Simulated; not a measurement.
# C5H8OS: one molecule under many settings, part 2 of 2

Gaussian basis; the settings change from run to run. Earlier steps stand in the parts before.

### Step 8. B97M-V/STO-3G

This run has a point charge of -1.00 e beside it, high accuracy.

File in.yaml:

```yaml
crystal:
  periodic: [false, false, false]
  atoms:
    - {symbol: O, position_ang: [-2.305902, -0.267115, -0.900792]}
    - {symbol: C, position_ang: [-1.190471, -0.138151, -0.464539]}
    - {symbol: C, position_ang: [-0.181879, -1.263189, -0.505556]}
    - {symbol: C, position_ang: [0.764748, -1.250585, 0.680390]}
    - {symbol: S, position_ang: [1.837065, 0.212964, 0.714680]}
    - {symbol: C, position_ang: [0.753566, 1.427143, -0.088541]}
    - {symbol: C, position_ang: [-0.719978, 1.158006, 0.154497]}
    - {symbol: H, position_ang: [-0.733198, -2.204000, -0.569793]}
    - {symbol: H, position_ang: [0.390095, -1.159954, -1.435981]}
    - {symbol: H, position_ang: [1.436707, -2.109243, 0.641230]}
    - {symbol: H, position_ang: [0.204565, -1.317416, 1.616412]}
    - {symbol: H, position_ang: [0.964584, 1.454893, -1.160511]}
    - {symbol: H, position_ang: [1.037206, 2.396387, 0.324304]}
    - {symbol: H, position_ang: [-1.345615, 1.962415, -0.238812]}
    - {symbol: H, position_ang: [-0.911495, 1.097844, 1.233010]}
basis:
  gaussian: {orbitals: STO-3G, point_charges: [{charge: -1.00, position_ang: [4.536, 0.523, 0.658]}]}
hamiltonian: {xc: {name: B97M-V}}
accuracy: high
output: {forces: true}
```

The run is started by

```bash
$ dft run in.yaml --threads 2 --pin off --events-out ev --progress --plain --max-ram 22528MiB --backend cpu
```

The program printed (excerpt; [...] marks lines left out):

```text
Functional definition: B97M-V
  name "B97M-V"
  cite "Mardirossian & Head-Gordon, J. Chem. Phys. 142, 074111 (2015) doi:10.1063/1.4907719"
  cite "Becke, J. Chem. Phys. 107, 8554 (1997) doi:10.1063/1.475007"
  cite "Vydrov & Van Voorhis, J. Chem. Phys. 133, 244103 (2010) doi:10.1063/1.3521275"
  # Of w^i u^j: cxij and so on, Table III.
[...]
  gx(w, u) = cx00 + cx01*u + cx02*u^2 + (cx10 + cx11*u)*w
  gss(w, u) = css00 + css02*u^2 + css10*w + (css32*w^3 + css42*w^4)*u^2
  gos(w, u) = cos00 + cos01*u + cos03*u^3 + cos10*w + cos32*w^3*u^2
[...]
      + integral(e_c_pw_mod_opposite_spin*gos(b97_w_opposite, b97_u_opposite)) + vv10(b, c)
1100 factors; integrals over basis functions are off by at most 2.6e-8 eV
[...]
mean field -17985.38294302 eV, -660.9506322255 hartree, gradient 1.9e-8 eV, S^2 0.000000; 0 other end points of the search recorded, 0 dependent functions left out
[...]
Atom 5 at     0.753566     1.427143    -0.088541 Å, force     0.599884    -0.288580     0.047813 eV/Å
Atom 6 at    -0.719978     1.158006     0.154497 Å, force    -0.154503     1.087627     0.642936 eV/Å
Atom 7 at    -0.733198    -2.204000    -0.569793 Å, force    -0.129386    -0.290767    -0.085556 eV/Å
Atom 8 at     0.390095    -1.159954    -1.435981 Å, force     0.192333    -0.044421    -0.122750 eV/Å
Atom 9 at     1.436707    -2.109243     0.641230 Å, force     0.070709    -0.259709    -0.002952 eV/Å
Atom 10 at     0.204565    -1.317416     1.616412 Å, force    -0.419543    -0.271395     0.206499 eV/Å
Atom 11 at     0.964584     1.454893    -1.160511 Å, force    -0.158880     0.154590    -0.363974 eV/Å
Atom 12 at     1.037206     2.396387     0.324304 Å, force     0.010179     0.278052     0.002867 eV/Å
Atom 13 at    -1.345615     1.962415    -0.238812 Å, force    -0.209031     0.251904    -0.043322 eV/Å
Atom 14 at    -0.911495     1.097844     1.233010 Å, force     0.007164     0.070210     0.219060 eV/Å
Dipole moment:     0.432585     0.063981     0.130462 e Å
```

Wall time 29 s (2 threads of AMD EPYC 7R13, shared host).

Largest force 4.827 eV/Å, dipole 2.19 D.

### Step 9. r2SCAN0/cc-pVTZ-DK

Set apart from the defaults: D3(BJ) with three-body dispersion, high accuracy.

in.yaml: that of step 8 with these lines changed.

```diff
@@ -19,4 +19,4 @@
 basis:
-  gaussian: {orbitals: STO-3G, point_charges: [{charge: -1.00, position_ang: [4.536, 0.523, 0.658]}]}
-hamiltonian: {xc: {name: B97M-V}}
+  gaussian: {orbitals: cc-pVTZ-DK}
+hamiltonian: {xc: {name: r2SCAN0}, dispersion: d3bjatm}
 accuracy: high
```

The run is started by

```bash
$ dft run in.yaml --threads 2 --pin off --events-out ev --progress --plain --max-ram 22528MiB --backend cuda --devices 0, --max-vram 18GiB
```

The program printed:

```text
Functional definition: r2SCAN0
  name "r2SCAN0"
  cite "Bursch, Neugebauer, Ehlert & Grimme, J. Chem. Phys. 156, 134105 (2022) doi:10.1063/5.0086040"
  cite "Furness, Kaplan, Ning, Perdew & Sun, J. Phys. Chem. Lett. 11, 8208 (2020) doi:10.1021/acs.jpclett.0c02405"
  cite "Furness, Kaplan, Ning, Perdew & Sun, J. Phys. Chem. Lett. 11, 9248 (2020) doi:10.1021/acs.jpclett.0c03077"
  parent r2scan
  parameter a = 0.25
  parameter k0 = 0.174
  parameter k1 = 0.065
  parameter a1 = 4.9479
  exchange = (1 - a)*r2scan_x(k0 = k0, k1 = k1, a1 = a1) + a*exact_x
  correlation = r2scan_c
5974 factors; integrals over basis functions are off by at most 2.6e-8 eV
mean field evaluation 1: about -18219.2269 eV, gradient 6.4e1 eV
mean field evaluation 2: about -18216.3000 eV, gradient 7.4e1 eV
mean field evaluation 4: about -18227.8141 eV, gradient 5.0e0 eV
mean field evaluation 8: about -18228.1451 eV, gradient 4.5e-1 eV
mean field evaluation 16: about -18228.1456 eV, gradient 5.2e-5 eV
mean field -18228.14557026 eV, -669.8719942262 hartree, gradient 6.8e-8 eV, S^2 0.000000; 0 other end points of the search recorded, 0 dependent functions left out
the calculation of the forces begins
reference -18228.14557099 eV, -669.8719942529 hartree; 31, 31 occupied and 295, 295 virtual orbitals, 5974 factors
Total energy: -18228.28296688 eV, -669.8770434590 hartree
Relativity: scalar
Atom 0 at    -2.305902    -0.267115    -0.900792 Å, force     0.368234     0.042091     0.144455 eV/Å
Atom 1 at    -1.190471    -0.138151    -0.464539 Å, force    -0.250031    -0.028627    -0.098249 eV/Å
Atom 2 at    -0.181879    -1.263189    -0.505556 Å, force    -0.018074    -0.067062    -0.101721 eV/Å
Atom 3 at     0.764748    -1.250585     0.680390 Å, force    -0.052262    -0.214028     0.092225 eV/Å
Atom 4 at     1.837065     0.212964     0.714680 Å, force     0.048620     0.006167     0.019403 eV/Å
Atom 5 at     0.753566     1.427143    -0.088541 Å, force    -0.018360     0.205599    -0.119950 eV/Å
Atom 6 at    -0.719978     1.158006     0.154497 Å, force    -0.094261     0.054252     0.057946 eV/Å
Atom 7 at    -0.733198    -2.204000    -0.569793 Å, force     0.089039     0.164745     0.015598 eV/Å
Atom 8 at     0.390095    -1.159954    -1.435981 Å, force    -0.087115    -0.005797     0.148585 eV/Å
Atom 9 at     1.436707    -2.109243     0.641230 Å, force    -0.123488     0.156490     0.006438 eV/Å
Atom 10 at     0.204565    -1.317416     1.616412 Å, force     0.088695     0.021170    -0.163339 eV/Å
Atom 11 at     0.964584     1.454893    -1.160511 Å, force    -0.041768    -0.015705     0.182032 eV/Å
Atom 12 at     1.037206     2.396387     0.324304 Å, force    -0.052153    -0.176700    -0.075580 eV/Å
Atom 13 at    -1.345615     1.962415    -0.238812 Å, force     0.107531    -0.141707     0.060773 eV/Å
Atom 14 at    -0.911495     1.097844     1.233010 Å, force     0.035393    -0.000889    -0.168617 eV/Å
Dipole moment:     0.241407     0.027871     0.095155 e Å
```

Wall time 19 s (1 × H100 (card shared with other runs) with 2 threads of AMD EPYC 7R13, shared host); peak host memory 1.6 GiB.

Largest force 0.398 eV/Å, dipole 1.25 D.

### Step 10. PBE-QIDH/6-31G

Set apart from the defaults: unrestricted orbitals, the search for lower states set to full.

in.yaml: that of step 9 with these lines changed.

```diff
@@ -19,5 +19,5 @@
 basis:
-  gaussian: {orbitals: cc-pVTZ-DK}
-hamiltonian: {xc: {name: r2SCAN0}, dispersion: d3bjatm}
-accuracy: high
-output: {forces: true}
+  gaussian: {orbitals: 6-31G}
+magnetization: {spin_polarized: true, initial_magnetization: 0}
+hamiltonian: {xc: {name: PBE-QIDH}}
+scf: {lower_state_search: full}
```

The run is started by

```bash
$ dft run in.yaml --threads 2 --pin off --events-out ev --progress --plain --max-ram 22528MiB --backend cpu
```

The program printed (excerpt; [...] marks lines left out):

```text
Functional definition: PBE-QIDH
  name "PBE-QIDH"
  cite "Brémond, Sancho-García, Pérez-Jiménez & Adamo, J. Chem. Phys. 141, 031101 (2014) doi:10.1063/1.4890314"
  cite "Perdew, Burke & Ernzerhof, Phys. Rev. Lett. 77, 3865 (1996) doi:10.1103/PhysRevLett.77.3865"
[...]
1106 factors; integrals over basis functions are off by at most 1.9e-4 eV
[...]
mean field -18165.53357692 eV, -667.5710459109 hartree, gradient 2.2e-6 eV, S^2 0.000000; 0 other end points of the search recorded, 0 dependent functions left out
11 core orbitals not correlated: weight in the atoms' cores, before any rotation towards them, 1.000 or more for the frozen orbitals, at most 0.000 for the correlated occupied ones
reference -18165.53358458 eV, -667.5710461923 hartree; 20, 20 occupied and 52, 52 virtual orbitals, 1106 factors
second order -19.46285243 eV of doubles, -0.00000000 eV of singles
Total energy: -18172.02120206 eV, -667.8094617372 hartree
```

It took 3.9 s on 2 threads of AMD EPYC 7R13, shared host.

⟨S²⟩ 0.000.

### Step 11. All runs side by side

```
              level  charge  multiplicity               geometry  functions  energy (eV)   time
       HF/def2-TZVP      -1             2                 shaken        271   -18128.592    6 s
LC-wPBE/aug-cc-pVDZ       0             1                relaxed        237   -18191.173   36 s
B2GP-PLYP/def2-TZVP       1             2                relaxed        271   -18209.268   25 s
B3LYP5/x2c-TZVPPall       1             2                 shaken        340   -18217.778   14 s
     r2SCAN0/STO-3G       1             2                relaxed         47   -17975.628  3.5 s
     wB97M-V/6-31G*       0             1                 shaken        125   -18190.668    5 s
      B97M-V/STO-3G       0             1  relaxed, point charge         47   -17985.383   29 s
 r2SCAN0/cc-pVTZ-DK       0             1                relaxed        326   -18228.283   19 s
     PBE-QIDH/6-31G       0             1                relaxed         83   -18172.021  3.9 s
```

### Step 12. Outcome

This closing draws on all 2 parts.

| quantity | value |
| --- | --- |
| runs | 9 |
| quickest | r2SCAN0/STO-3G, 3.5 s |
| slowest | LC-wPBE/aug-cc-pVDZ, 36 s |
| spread of total energies, same state and geometry | 56.3 eV |
| dipole, same state and geometry | 1.25 to 1.33 D |

Run time spans a factor of 10, from r2SCAN0/STO-3G to LC-wPBE/aug-cc-pVDZ. The jobs differ in tasks and options as well as level. Total energies at one charge and spin differ by 56 eV between levels, so only differences within one level mean anything. Some of these runs are scalar-relativistic and others not, which shifts the totals of all-electron atoms past neon by eV; core potentials, where a basis has them, take the core out of the total altogether. At the PBE0-D4/def2-TZVP geometry and in the same state, runs without warnings or point charges leave forces up to 0.56 eV/Å (LC-wPBE/aug-cc-pVDZ), against 9.1 eV/Å where the atoms were moved.
